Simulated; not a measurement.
# HfMo2: a trial structure relaxed, part 2 of 2

Where does HfMo2 go from the start given, structure listed in a database for this formula (Fmmm, No. 69)?

DFT PBE, scalar-relativistic, plane waves, PAW.

### Step 3. The relaxation

The input, input.yaml:

```yaml
crystal:
  lattice:
    - [0.0, 2.405472, 6.782221]
    - [1.617756, 0.0, 6.782221]
    - [1.617756, 2.405472, 0.0]
  atoms:
    - { symbol: Hf, position: [0.0, 0.0, 0.0] }
    - { symbol: Mo, position: [0.325507, 0.325507, 0.674493] }
    - { symbol: Mo, position: [0.674493, 0.674493, 0.325507] }
basis:
  ecutwfc: 420
kpoints:
  mp_grid: { grid: [18, 18, 18] }
hamiltonian:
  xc: pbe
scf:
  occupations: { method: gaussian, width: 0.1 }
output:
  forces: true
  stress: true
  eigenvalues: true
relax:
  adjacent_minimum: "off"
  f_tol: 0.01
  max_steps: 80
  cell: { stress_tol: 0.05 }
```

On the command line:

```console
$ dft run input.yaml --threads 1 --pin off --max-ram 2560MiB --backend cpu --events-out ev --progress --plain --runs-dir out
```

What it wrote:

```text
Warning: RAYON_NUM_THREADS=1 ignored (pool sized by the plan → 1); use --threads N
basis.fft_grid_basis auto: the FFT boxes are laid along the combinations [[1, -1, 0], [0, 1, 0], [0, 0, 1]] of the cell's own vectors, 2.899, 6.972 and 2.899 Å long. The dense box has 20×48×20 points. Along the cell's own vectors, as sized, it would have 50×48×20, 2.50 times as many. basis.fft_grid_basis: typed keeps the cell's own vectors: state it where this run's energies or levels are differenced outside the engine with another run's, or held beside a run that keeps those vectors.
Engine: dft, x86_64-unknown-linux-gnu
Pseudopotentials: kind: paw
Pseudopotential: Hf, paw, valence charge 26, recommended cutoff 420 eV (normal), Hf.paw
Pseudopotential: Mo, paw, valence charge 14, recommended cutoff 420 eV (normal), Mo.paw
Functional definition: PBE
  parameter kappa = 0.804
  parameter beta = 0.06672455060314922
  exchange = pbe_x(kappa = kappa, mu = beta*pi^2/3)
  correlation = pbe_c(beta = beta)
Crystal: 3 atoms, lattice volume = 52.786 Å³
Basis set: ecut = 420 eV, 1023 PW (Γ), FFT grids on a1−a2, a2, a3, exchange–correlation on 40×96×40 points (8 copies of the dense FFT grid, shifted against one another)
Bands: 33, of which v1, the nominal top of the filled ones, is band 27 counted from 1 (26 counted from 0)
Symmetry: 8 space group operations
Space group: Fmmm (ITA 69), of the structure as read, at distance tolerance 3.8e-5 Å
k-points: 865 of 5832
Non-local potential: Hf, projectors of the file, l = 0: 3, l = 1: 2, l = 2: 2, l = 3: 3
Non-local potential: Mo, projectors of the file, l = 0: 3, l = 1: 2, l = 2: 2, l = 3: 1
PAW form: soft (Blöchl's): semilocal exchange-correlation on the pseudo side does not see the compensation charge
PAW one-centre angular grid: Hf, 590 points (default); XC on 64 Gauss nodes
PAW one-centre angular grid: Mo, 590 points (default); XC on 64 Gauss nodes
Initial density: superposition of atomic densities (neutral atoms: chi_scale 0, normalization atom), corrected by the library's trained network
Initial wavefunctions: pseudopotential atomic-orbital guess
Functional: x = pbe(κ = 0.804, μ = 0.2195149727645171), c = pbe(β = 0.06672455060314922)
SCF iter   1: F=—  HF=-25633.242578 eV  |F-HF|=—  |Δ(HF+E_count)|=         —  Δρ=3.88e-3  dr2=2.59e-2  ethr=1.77e-3  ⟨swp⟩=5.0  Hψ=94881  notcnv=0
preconditioner: auto → Kerker (q_TF=auto, 2.739 Å⁻¹)  [metal: Δε(μ)=0.004 eV  Ē_g=18.551 eV  σ=0.100 eV  W_gap=0.02  n_scr=22 (ndim 8)  ℏωp=35.4 eV  f_vac=0.000  D(μ)=2.67/eV (n_scr^D=28)]
SCF iter   2: F=—  HF=-25633.243331 eV  |F-HF|=—  |Δ(HF+E_count)|=   7.53e-4  Δρ=2.16e-3  dr2=7.37e-3  ethr=4.79e-5  ⟨swp⟩=1.9  Hψ=38566  notcnv=0
SCF iter   3: F=—  HF=-25633.242944 eV  |F-HF|=—  |Δ(HF+E_count)|=   3.87e-4  Δρ=3.33e-4  dr2=1.54e-4  ethr=1.36e-5  ⟨swp⟩=1.8  Hψ=29083  notcnv=0
SCF iter   4: F=—  HF=-25633.242941 eV  |F-HF|=—  |Δ(HF+E_count)|=   2.63e-6  Δρ=1.79e-4  dr2=1.17e-5  ethr=2.85e-7  ⟨swp⟩=2.1  Hψ=50998  notcnv=0
SCF iter   5: F=—  HF=-25633.242927 eV  |F-HF|=—  |Δ(HF+E_count)|=   1.46e-5  Δρ=6.04e-5  dr2=1.45e-6  ethr=2.16e-8  ⟨swp⟩=2.3  Hψ=50774  notcnv=0
SCF iter   6: F=—  HF=-25633.242926 eV  |F-HF|=—  |Δ(HF+E_count)|=   4.49e-7  Δρ=1.61e-5  dr2=1.51e-7  ethr=2.69e-9  ⟨swp⟩=2.0  Hψ=41218  notcnv=0
SCF iter   7: F=-25633.242926 eV  HF=-25633.242926 eV  |F-HF|=3.17e-9  |Δ(HF+E_count)|=   1.62e-8  Δρ=2.90e-6  dr2=4.82e-9  ethr=1.85e-10  ⟨swp⟩=7.4  Hψ=118301  notcnv=0
SCF 1 converged in 7 iterations: F = -25633.242926 eV  dr2 = 4.82e-9
relax step   1: F+E_penalty+E_count = -25633.24292620 eV  Δ(F+E_penalty+E_count) = +0.000e0 eV  max|allowed force component| = 4.586e-2 eV/Å  Δτ_max = 0.0000 Å  P = -0.836 GPa  Ω = 52.786 Å³  (7 SCF iters, dr2 threshold 1.00e-7 eV, accepted)
Crystal: 3 atoms, lattice volume = 51.919 Å³
Basis set: ecut = 420 eV, 1009 PW (Γ), FFT grids on a1−a2, a2, a3, exchange–correlation on 40×96×40 points (8 copies of the dense FFT grid, shifted against one another)
Initial density: handed on by an earlier stage of this run
Initial wavefunctions: those handed on with the density
iter 1 solved again at ethr=2.16e-4 eV; its pass at ethr=3.10e-3 eV (dr2=1.16e-1 eV) is discarded
SCF iter   1: F=—  HF=-25633.247580 eV  |F-HF|=—  |Δ(HF+E_count)|=         —  Δρ=5.58e-3  dr2=1.15e-1  ethr=2.16e-4  ⟨swp⟩=1.0  Hψ=134415  notcnv=0
preconditioner: auto → Kerker (q_TF=auto, 2.746 Å⁻¹)  [metal: Δε(μ)=0.000 eV  Ē_g=18.605 eV  σ=0.100 eV  W_gap=0.00  n_scr=22 (ndim 8)  ℏωp=35.7 eV  f_vac=0.000  D(μ)=2.56/eV (n_scr^D=28)]
SCF iter   2: F=—  HF=-25633.241344 eV  |F-HF|=—  |Δ(HF+E_count)|=   6.24e-3  Δρ=2.99e-3  dr2=3.47e-2  ethr=2.12e-4  ⟨swp⟩=1.0  Hψ=28545  notcnv=0
SCF iter   3: F=—  HF=-25633.238788 eV  |F-HF|=—  |Δ(HF+E_count)|=   2.56e-3  Δρ=5.74e-4  dr2=4.33e-4  ethr=6.42e-5  ⟨swp⟩=1.5  Hψ=29061  notcnv=0
SCF iter   4: F=—  HF=-25633.238558 eV  |F-HF|=—  |Δ(HF+E_count)|=   2.30e-4  Δρ=3.93e-4  dr2=6.69e-5  ethr=8.02e-7  ⟨swp⟩=2.0  Hψ=51036  notcnv=0
SCF iter   5: F=—  HF=-25633.238531 eV  |F-HF|=—  |Δ(HF+E_count)|=   2.66e-5  Δρ=1.43e-4  dr2=6.23e-6  ethr=1.24e-7  ⟨swp⟩=2.1  Hψ=43281  notcnv=0
SCF iter   6: F=—  HF=-25633.238531 eV  |F-HF|=—  |Δ(HF+E_count)|=   1.20e-7  Δρ=2.28e-5  dr2=5.10e-7  ethr=1.15e-8  ⟨swp⟩=2.7  Hψ=53145  notcnv=0
SCF iter   7: F=-25633.238531 eV  HF=-25633.238531 eV  |F-HF|=1.15e-8  |Δ(HF+E_count)|=   1.12e-7  Δρ=6.51e-6  dr2=2.05e-8  ethr=5.56e-10  ⟨swp⟩=4.8  Hψ=104075  notcnv=0
the search or the solves at the SCF's close seem to have found levels that the self-consistency loop had missed (the run counts 2). By its estimate they hold under 1e-12 electrons; where the run keeps them, the occupations were computed again with them
SCF 2 converged in 7 iterations: F = -25633.238531 eV  dr2 = 2.05e-8
relax step   2: F+E_penalty+E_count = -25633.23853120 eV  Δ(F+E_penalty+E_count) = +4.395e-3 eV  max|allowed force component| = 1.153e-1 eV/Å  Δτ_max = 0.0020 Å  P = +2.339 GPa  Ω = 51.919 Å³  energy of the carried Pulay correction = +2.590e-4 eV  (7 SCF iters, dr2 threshold 3.00e-7 eV, rejected (line search))
Crystal: 3 atoms, lattice volume = 52.546 Å³
Basis set: ecut = 420 eV, 1019 PW (Γ), FFT grids on a1−a2, a2, a3, exchange–correlation on 40×96×40 points (8 copies of the dense FFT grid, shifted against one another)
iter 1 solved again at ethr=1.13e-4 eV; its pass at ethr=3.10e-3 eV (dr2=6.10e-2 eV) is discarded
SCF iter   1: F=—  HF=-25633.248770 eV  |F-HF|=—  |Δ(HF+E_count)|=         —  Δρ=4.05e-3  dr2=6.17e-2  ethr=1.13e-4  ⟨swp⟩=1.0  Hψ=115246  notcnv=0
preconditioner: auto → Kerker (q_TF=auto, 2.741 Å⁻¹)  [metal: Δε(μ)=0.001 eV  Ē_g=18.514 eV  σ=0.100 eV  W_gap=0.00  n_scr=22 (ndim 8)  ℏωp=35.5 eV  f_vac=0.000  D(μ)=2.80/eV (n_scr^D=28)]
SCF iter   2: F=—  HF=-25633.245486 eV  |F-HF|=—  |Δ(HF+E_count)|=   3.28e-3  Δρ=2.15e-3  dr2=1.83e-2  ethr=1.13e-4  ⟨swp⟩=1.0  Hψ=28545  notcnv=0
SCF iter   3: F=—  HF=-25633.244459 eV  |F-HF|=—  |Δ(HF+E_count)|=   1.03e-3  Δρ=6.74e-4  dr2=5.28e-4  ethr=3.39e-5  ⟨swp⟩=2.0  Hψ=36568  notcnv=0
SCF iter   4: F=—  HF=-25633.243997 eV  |F-HF|=—  |Δ(HF+E_count)|=   4.61e-4  Δρ=2.92e-4  dr2=4.67e-5  ethr=9.78e-7  ⟨swp⟩=2.0  Hψ=51143  notcnv=0
SCF iter   5: F=—  HF=-25633.243994 eV  |F-HF|=—  |Δ(HF+E_count)|=   3.82e-6  Δρ=9.80e-5  dr2=3.00e-6  ethr=8.65e-8  ⟨swp⟩=2.0  Hψ=51934  notcnv=0
SCF iter   6: F=—  HF=-25633.243992 eV  |F-HF|=—  |Δ(HF+E_count)|=   1.44e-6  Δρ=1.49e-5  dr2=8.79e-8  ethr=5.56e-9  ⟨swp⟩=2.0  Hψ=51683  notcnv=0
SCF iter   7: F=—  HF=-25633.243992 eV  |F-HF|=—  |Δ(HF+E_count)|=   7.67e-8  Δρ=4.90e-6  dr2=1.37e-8  ethr=1.63e-10  ⟨swp⟩=2.5  Hψ=47165  notcnv=0
SCF iter   8: F=—  HF=-25633.243992 eV  |F-HF|=—  |Δ(HF+E_count)|=   2.72e-9  Δρ=1.55e-6  dr2=1.07e-9  ethr=2.53e-11  ⟨swp⟩=2.0  Hψ=36093  notcnv=0
SCF iter   9: F=—  HF=-25633.243992 eV  |F-HF|=—  |Δ(HF+E_count)|=  2.18e-10  Δρ=3.23e-7  dr2=7.35e-11  ethr=1.98e-12  ⟨swp⟩=2.2  Hψ=44659  notcnv=0
SCF iter  10: F=-25633.243992 eV  HF=-25633.243992 eV  |F-HF|=7.28e-12  |Δ(HF+E_count)|=  2.18e-11  Δρ=5.74e-8  dr2=2.30e-12  ethr=1.00e-12  ⟨swp⟩=5.5  Hψ=127577  notcnv=0
the search or the solves at the SCF's close seem to have found levels that the self-consistency loop had missed (the run counts 1). By its estimate they hold under 1e-12 electrons; where the run keeps them, the occupations were computed again with them
SCF 3 converged in 10 iterations: F = -25633.243992 eV  dr2 = 2.30e-12
relax step   3: F+E_penalty+E_count = -25633.24399204 eV  Δ(F+E_penalty+E_count) = -1.066e-3 eV  max|allowed force component| = 5.144e-3 eV/Å  Δτ_max = 0.0009 Å  P = +0.013 GPa  Ω = 52.546 Å³  energy of the carried Pulay correction = +7.113e-5 eV  (10 SCF iters, accepted)
Crystal: 3 atoms, lattice volume = 52.543 Å³
iter 1 solved again at ethr=1.00e-8 eV; its pass at ethr=3.10e-3 eV (dr2=5.41e-6 eV) is discarded
SCF iter   1: F=—  HF=-25633.244005 eV  |F-HF|=—  |Δ(HF+E_count)|=         —  Δρ=5.65e-5  dr2=4.90e-6  ethr=1.00e-8  ⟨swp⟩=2.0  Hψ=127627  notcnv=0
preconditioner: auto → Kerker (q_TF=auto, 2.741 Å⁻¹)  [metal: Δε(μ)=0.002 eV  Ē_g=18.541 eV  σ=0.100 eV  W_gap=0.01  n_scr=22 (ndim 8)  ℏωp=35.5 eV  f_vac=0.000  D(μ)=2.70/eV (n_scr^D=28)]
SCF iter   2: F=—  HF=-25633.244002 eV  |F-HF|=—  |Δ(HF+E_count)|=   3.30e-6  Δρ=3.16e-5  dr2=1.33e-6  ethr=9.07e-9  ⟨swp⟩=1.0  Hψ=28545  notcnv=0
SCF iter   3: F=—  HF=-25633.244001 eV  |F-HF|=—  |Δ(HF+E_count)|=   1.41e-7  Δρ=4.74e-6  dr2=1.52e-8  ethr=2.46e-9  ⟨swp⟩=1.2  Hψ=28718  notcnv=0
iter 4 did not close the SCF: its close was put off for the readings that it lacked (scf_convergence_deferred on its scf_iter line)
SCF iter   4: F=-25633.244001 eV  HF=-25633.244001 eV  |F-HF|=7.89e-9  |Δ(HF+E_count)|=   5.94e-9  Δρ=2.96e-6  dr2=3.17e-9  ethr=2.81e-11  ⟨swp⟩=2.1  Hψ=51726  notcnv=0
iter 5 did not close the SCF: its close was put off for the readings that it lacked (scf_convergence_deferred on its scf_iter line)
SCF iter   5: F=-25633.244001 eV  HF=-25633.244001 eV  |F-HF|=3.20e-10  |Δ(HF+E_count)|=   2.76e-9  Δρ=1.05e-6  dr2=5.49e-10  ethr=5.86e-12  ⟨swp⟩=2.0  Hψ=43166  notcnv=0
SCF iter   6: F=-25633.244001 eV  HF=-25633.244001 eV  |F-HF|=3.64e-12  |Δ(HF+E_count)|=  6.91e-11  Δρ=1.54e-7  dr2=1.23e-11  ethr=1.02e-12  ⟨swp⟩=2.0  Hψ=88546  notcnv=0
SCF 4 converged in 6 iterations: F = -25633.244001 eV  dr2 = 1.23e-11
relax step   4: F+E_penalty+E_count = -25633.24400144 eV  Δ(F+E_penalty+E_count) = -9.399e-6 eV  max|allowed force component| = 7.771e-3 eV/Å  Δτ_max = 0.0001 Å  P = +0.023 GPa  Ω = 52.543 Å³  energy of the carried Pulay correction = +7.212e-5 eV  (6 SCF iters, dr2 threshold 1.90e-8 eV, accepted)
Crystal: 3 atoms, lattice volume = 52.538 Å³
iter 1 solved again at ethr=3.37e-8 eV; its pass at ethr=3.10e-3 eV (dr2=1.82e-5 eV) is discarded
SCF iter   1: F=—  HF=-25633.244014 eV  |F-HF|=—  |Δ(HF+E_count)|=         —  Δρ=1.22e-4  dr2=1.75e-5  ethr=3.37e-8  ⟨swp⟩=2.0  Hψ=127692  notcnv=0
preconditioner: auto → Kerker (q_TF=auto, 2.741 Å⁻¹)  [metal: Δε(μ)=0.001 eV  Ē_g=18.541 eV  σ=0.100 eV  W_gap=0.00  n_scr=22 (ndim 8)  ℏωp=35.5 eV  f_vac=0.000  D(μ)=2.70/eV (n_scr^D=28)]
SCF iter   2: F=—  HF=-25633.244013 eV  |F-HF|=—  |Δ(HF+E_count)|=   1.30e-6  Δρ=6.89e-5  dr2=5.43e-6  ethr=3.25e-8  ⟨swp⟩=1.0  Hψ=28545  notcnv=0
SCF iter   3: F=—  HF=-25633.244009 eV  |F-HF|=—  |Δ(HF+E_count)|=   3.85e-6  Δρ=9.95e-6  dr2=1.16e-7  ethr=1.01e-8  ⟨swp⟩=1.5  Hψ=29040  notcnv=0
SCF iter   4: F=—  HF=-25633.244009 eV  |F-HF|=—  |Δ(HF+E_count)|=   2.34e-8  Δρ=6.12e-6  dr2=1.41e-8  ethr=2.15e-10  ⟨swp⟩=2.0  Hψ=50866  notcnv=0
iter 5 did not close the SCF: its close was put off for the readings that it lacked (scf_convergence_deferred on its scf_iter line)
SCF iter   5: F=-25633.244009 eV  HF=-25633.244009 eV  |F-HF|=3.82e-10  |Δ(HF+E_count)|=   1.28e-8  Δρ=2.46e-6  dr2=1.98e-9  ethr=2.61e-11  ⟨swp⟩=2.0  Hψ=44193  notcnv=0
SCF iter   6: F=-25633.244009 eV  HF=-25633.244009 eV  |F-HF|=7.28e-11  |Δ(HF+E_count)|=  1.09e-11  Δρ=3.48e-7  dr2=5.44e-11  ethr=3.67e-12  ⟨swp⟩=2.8  Hψ=92395  notcnv=0
SCF 5 converged in 6 iterations: F = -25633.244009 eV  dr2 = 5.44e-11
relax step   5: F+E_penalty+E_count = -25633.24400926 eV  Δ(F+E_penalty+E_count) = -7.818e-6 eV  max|allowed force component| = 1.694e-3 eV/Å  Δτ_max = 0.0006 Å  P = +0.016 GPa  Ω = 52.538 Å³  energy of the carried Pulay correction = +7.345e-5 eV  (6 SCF iters, dr2 threshold 1.13e-8 eV, accepted)
Initial wavefunctions: pseudopotential atomic-orbital guess (no wavefunctions were taken with the density)
iter 1 solved again at ethr=7.25e-8 eV; its pass at ethr=3.10e-3 eV (dr2=3.91e-5 eV) is discarded
SCF iter   1: F=—  HF=-25633.243940 eV  |F-HF|=—  |Δ(HF+E_count)|=         —  Δρ=1.11e-5  dr2=9.01e-9  ethr=7.25e-8  ⟨swp⟩=3.0  Hψ=173221  notcnv=0
eigensolver tolerance schedule: the retry pair's looser diagonalisation over-reported the residual by 4339.99 of it (diagonalisation noise at 0.11 of the residual, at the tolerance the schedule requests for it); recorded, not acted on — ethr = c·dr2/N_el stays at c = 1.0e-1
preconditioner: auto → Kerker (q_TF=auto, 2.741 Å⁻¹)  [metal: Δε(μ)=0.000 eV  Ē_g=18.540 eV  σ=0.100 eV  W_gap=0.00  n_scr=22 (ndim 8)  ℏωp=35.5 eV  f_vac=0.000  D(μ)=2.71/eV (n_scr^D=28)]
SCF iter   2: F=—  HF=-25633.243937 eV  |F-HF|=—  |Δ(HF+E_count)|=   3.14e-6  Δρ=6.29e-6  dr2=6.32e-9  ethr=1.67e-11  ⟨swp⟩=3.2  Hψ=67954  notcnv=0
SCF iter   3: F=—  HF=-25633.243937 eV  |F-HF|=—  |Δ(HF+E_count)|=  8.00e-11  Δρ=3.68e-6  dr2=1.47e-9  ethr=1.17e-11  ⟨swp⟩=2.0  Hψ=37169  notcnv=0
iter 4 did not close the SCF: its close was put off for the readings that it lacked (scf_convergence_deferred on its scf_iter line)
SCF iter   4: F=-25633.243937 eV  HF=-25633.243937 eV  |F-HF|=2.18e-11  |Δ(HF+E_count)|=  6.40e-10  Δρ=5.18e-7  dr2=2.95e-11  ethr=2.72e-12  ⟨swp⟩=2.0  Hψ=50938  notcnv=0
iter 5 did not close the SCF: its close was put off for the readings that it lacked (scf_convergence_deferred on its scf_iter line)
SCF iter   5: F=-25633.243937 eV  HF=-25633.243937 eV  |F-HF|=3.64e-12  |Δ(HF+E_count)|=  4.00e-11  Δρ=1.08e-7  dr2=2.07e-12  ethr=1.00e-12  ⟨swp⟩=1.0  Hψ=28547  notcnv=0
iter 6 did not close the SCF: its close was put off for the readings that it lacked (scf_convergence_deferred on its scf_iter line)
SCF iter   6: F=-25633.243937 eV  HF=-25633.243937 eV  |F-HF|=3.64e-12  |Δ(HF+E_count)|=  7.28e-12  Δρ=2.37e-8  dr2=3.73e-13  ethr=1.00e-12  ⟨swp⟩=1.0  Hψ=28545  notcnv=0
iter 7 did not close the SCF: its close was put off for the readings that it lacked (scf_convergence_deferred on its scf_iter line)
SCF iter   7: F=-25633.243937 eV  HF=-25633.243937 eV  |F-HF|=7.28e-12  |Δ(HF+E_count)|=  3.64e-12  Δρ=5.62e-9  dr2=3.33e-14  ethr=1.00e-12  ⟨swp⟩=1.0  Hψ=28545  notcnv=0
SCF iter   8: F=-25633.243937 eV  HF=-25633.243937 eV  |F-HF|=7.28e-12  |Δ(HF+E_count)|=    0.00e0  Δρ=1.23e-9  dr2=1.72e-15  ethr=1.00e-12  ⟨swp⟩=3.0  Hψ=98169  notcnv=0
SCF 6 converged in 8 iterations: F = -25633.243937 eV  dr2 = 1.72e-15
relax step   6: F+E_penalty+E_count = -25633.24393711 eV  Δ(F+E_penalty+E_count) = +7.215e-5 eV  max|allowed force component| = 1.703e-3 eV/Å  Δτ_max = 0.0000 Å  P = +0.017 GPa  Ω = 52.538 Å³  stress off target by 3.87e-2 GPa  SCF on the basis re-selected at this cell (its energy is not comparable with the rows above)  (8 SCF iters)
basis re-selected at this cell: Δ(F+E_penalty+E_count) = +7.215e-5 eV, ΔP = +0.001 GPa vs the last step (what re-selecting the basis moved, of the pressure what is left beyond the Pulay correction that the steps carried, after the strain that the cell walked since its last selection, with what the two solves' SCF thresholds leave and, on support functions, any second-order correction that the steps lacked; it is no measure of the basis error at this ecutwfc). This SCF's stress stands 3.87e-2 GPa from its target on what of the cell is left free (relax.cell.stress_tol is 5.00e-2 GPa) and its largest allowed force component is 1.70e-3 eV/Å (relax.f_tol is 1.00e-2 eV/Å): within both
SCF converged after 8 iterations
Free energy (F): -25633.243937 eV
Harris-Foulkes:  -25633.243937 eV  (|F-HF|=7.28e-12)
Internal energy: -25633.230412 eV  (E = F + TS)
E sigma→0 (E₀):  -25633.237174 eV
Entropy (-TS):   -0.013525 eV (-4.508 meV/atom)
Fermi energy:    20.581384 eV
--- Per-component energies (eV) ---
  E_band       = -38.334393
  E_kinetic    = 1308.410986
  E_local      = -7149.443667  (includes V_loc(G=0)·N_el)
  E_nonlocal   = -957.644813
  E_hartree    = 3177.158939
  E_xc         = -667.840891
  E_vxc        = -725.214330  (∫ρ·V_xc dr)
  E_paw        = -13331.596718  (= ΣΔE_a)
  E_vpaw       = 1131.239462  (= ΣTr[D̂ρ^β])
  E_aug_tail   = 0.000092  (compensation charges beyond the density's cutoff)
  E_ewald      = -8012.274340
  E_smearing   = -0.013525  (= −TS)
  E_closure    = 0.000000  (closes the sum)
  Σ components = -25633.243937   (vs F -25633.243937, Δ=0.00e0)
--- Forces (eV/Å), atoms counted from 1 ---
  atom   1  Hf     0.00000000    -0.00000000     0.00000000
  atom   2  Mo    -0.00000000    -0.00000000    -0.00170295
  atom   3  Mo     0.00000000     0.00000000     0.00170295
  max |Σ_I F_I| component: 2.17e-19 eV/Å
--- Stress (GPa, compression-positive) ---
        0.038672       0.000000       0.000000
        0.000000      -0.004092       0.000000
        0.000000       0.000000       0.015267
  P = ⅓ Tr σ = 0.0166 GPa (0.166 kbar)
--- Band table (eV; the first three rows and the last of 865) ---
  k-point 0: bands = ["-40.5211", "-40.1866", "-39.9921", "-14.6153", "-14.1095", "-13.7817", "-13.7790", "-13.7504", "-13.7057", "-9.2405", "-8.7844", "-8.6265", "9.4968", "9.5597", "9.5641", "9.6041", "9.6215", "9.6252", "9.6415", "13.6767", "16.2458", "16.4076", "18.3804", "19.5949", "19.6348", "19.9989", "20.0475", "21.5323", "21.6236", "22.0739", "22.3003", "22.4443", "22.7680"]
  k-point 1: bands = ["-40.5184", "-40.1833", "-39.9914", "-14.6120", "-14.1307", "-13.7930", "-13.7760", "-13.7534", "-13.7133", "-9.2371", "-8.8050", "-8.6444", "9.4991", "9.5601", "9.5651", "9.6044", "9.6203", "9.6240", "9.6387", "13.7809", "16.3287", "16.5009", "18.3790", "19.5031", "19.6123", "19.9931", "20.0707", "21.2137", "21.6220", "22.0266", "22.4529", "22.4711", "22.7279"]
  k-point 2: bands = ["-40.5104", "-40.1736", "-39.9896", "-14.6032", "-14.1879", "-13.8321", "-13.7923", "-13.7415", "-13.7271", "-9.2270", "-8.8798", "-8.6794", "9.5058", "9.5603", "9.5695", "9.6055", "9.6164", "9.6195", "9.6328", "14.0840", "16.5636", "16.7568", "18.3508", "19.2888", "19.5089", "19.9530", "20.1623", "20.7347", "21.5932", "21.9369", "22.4327", "22.5780", "22.7912"]
  k-point 864: bands = ["-40.5180", "-40.1955", "-39.9863", "-14.6375", "-14.1113", "-13.7817", "-13.7504", "-13.7488", "-13.7035", "-9.2519", "-8.7850", "-8.6265", "9.4968", "9.5597", "9.5643", "9.6044", "9.6210", "9.6252", "9.6413", "14.5768", "15.0605", "16.1731", "18.2871", "19.8461", "19.9040", "19.9609", "20.8535", "21.4033", "21.6944", "21.8835", "22.3456", "22.3998", "22.4946"]
--- Relaxed structure (5 steps of the walk, 4 accepted, 1 SCFs on fresh bases) ---
  F+E_penalty+E_count = -25633.24393711 eV   max|allowed force component| = 1.703e-3 eV/Å   (the final SCF, on the basis selected at the relaxed cell)
  cell:  # Å, volume = 52.5383 Å³
    - [0.0, 2.395019267366473, 6.782960795099559]
    - [1.6170289393363115, 0.0, 6.782960795099559]
    - [1.6170289393363115, 2.395019267366473, 0.0]
  atoms:
    - { symbol: Hf, position: [-2.997364835811633e-21, -2.997364835811633e-21, 2.997364835811633e-21] }
    - { symbol: Mo, position: [0.3254738764236706, 0.32547387642367037, 0.6745261235763296] }
    - { symbol: Mo, position: [0.6745261235763297, 0.6745261235763295, 0.3254738764236704] }
```

Wall time 7.6 min (1 thread of Intel Xeon Platinum 8375C at 2.90GHz (Ice Lake), shared host); peak memory 1.3 GiB.

The steps of the relaxation:

| step | E - E(step 1) (eV/cell) | largest force component (eV/Å) | pressure (GPa) | volume (Å³) |
| --- | --- | --- | --- | --- |
| 1 | 0.0000 | 0.0459 | -0.84 | 52.79 |
| 2 | 0.0044 | 0.1153 | 2.34 | 51.92 |
| 3 | -0.0011 | 0.0051 | 0.01 | 52.55 |
| 4 | -0.0011 | 0.0078 | 0.02 | 52.54 |
| 5 | -0.0011 | 0.0017 | 0.02 | 52.54 |
| 6 | -0.0010 | 0.0017 | 0.02 | 52.54 |

Step 1 is the start. Step 6 repeats the geometry before it on a plane-wave basis chosen anew for that cell, so its energy need not be comparable with the rows above. Step 2 was tried and not accepted.

Lengths and angles in the start's conventional setting:

|  | before | after | change |
| --- | --- | --- | --- |
| a (Å) | 3.236 | 3.234 | 0.0 % |
| b (Å) | 4.811 | 4.790 | -0.4 % |
| c (Å) | 13.564 | 13.566 | 0.0 % |
| volume (Å³/atom) | 17.60 | 17.51 | -0.5 % |
| shortest distance (Å) | 2.610 | 2.609 | 0.0 % |
| space group (0.01 Å) | Fmmm | Fmmm | same |

Forces and stress were held to the start's 8 operations: a distortion of lower symmetry was not tested.

### Step 4. Results

This closing draws on all 2 parts. Changes of volume or cell count from the first structure of part 1.

Formation energies count from the elements, computed with the same settings in runs not shown here.

| quantity | value |
| --- | --- |
| cell (conventional) | a = 3.234 Å, b = 4.790 Å, c = 13.566 Å, α = 90.00°, β = 90.00°, γ = 90.00° |
| space group | Fmmm (No. 69) |
| volume | 17.51 Å³/atom |
| gap on the mesh | none (metal) |
| formation energy from the elements | +0.057 eV/atom |

The space group stayed Fmmm, and from the first guess the volume went from 17.60 to 17.51 Å³/atom. The formation energy of +0.06 eV/atom is positive, so the elements lie lower than this structure; another structure of the compound can lie lower. Spin-orbit coupling is left out for Hf.
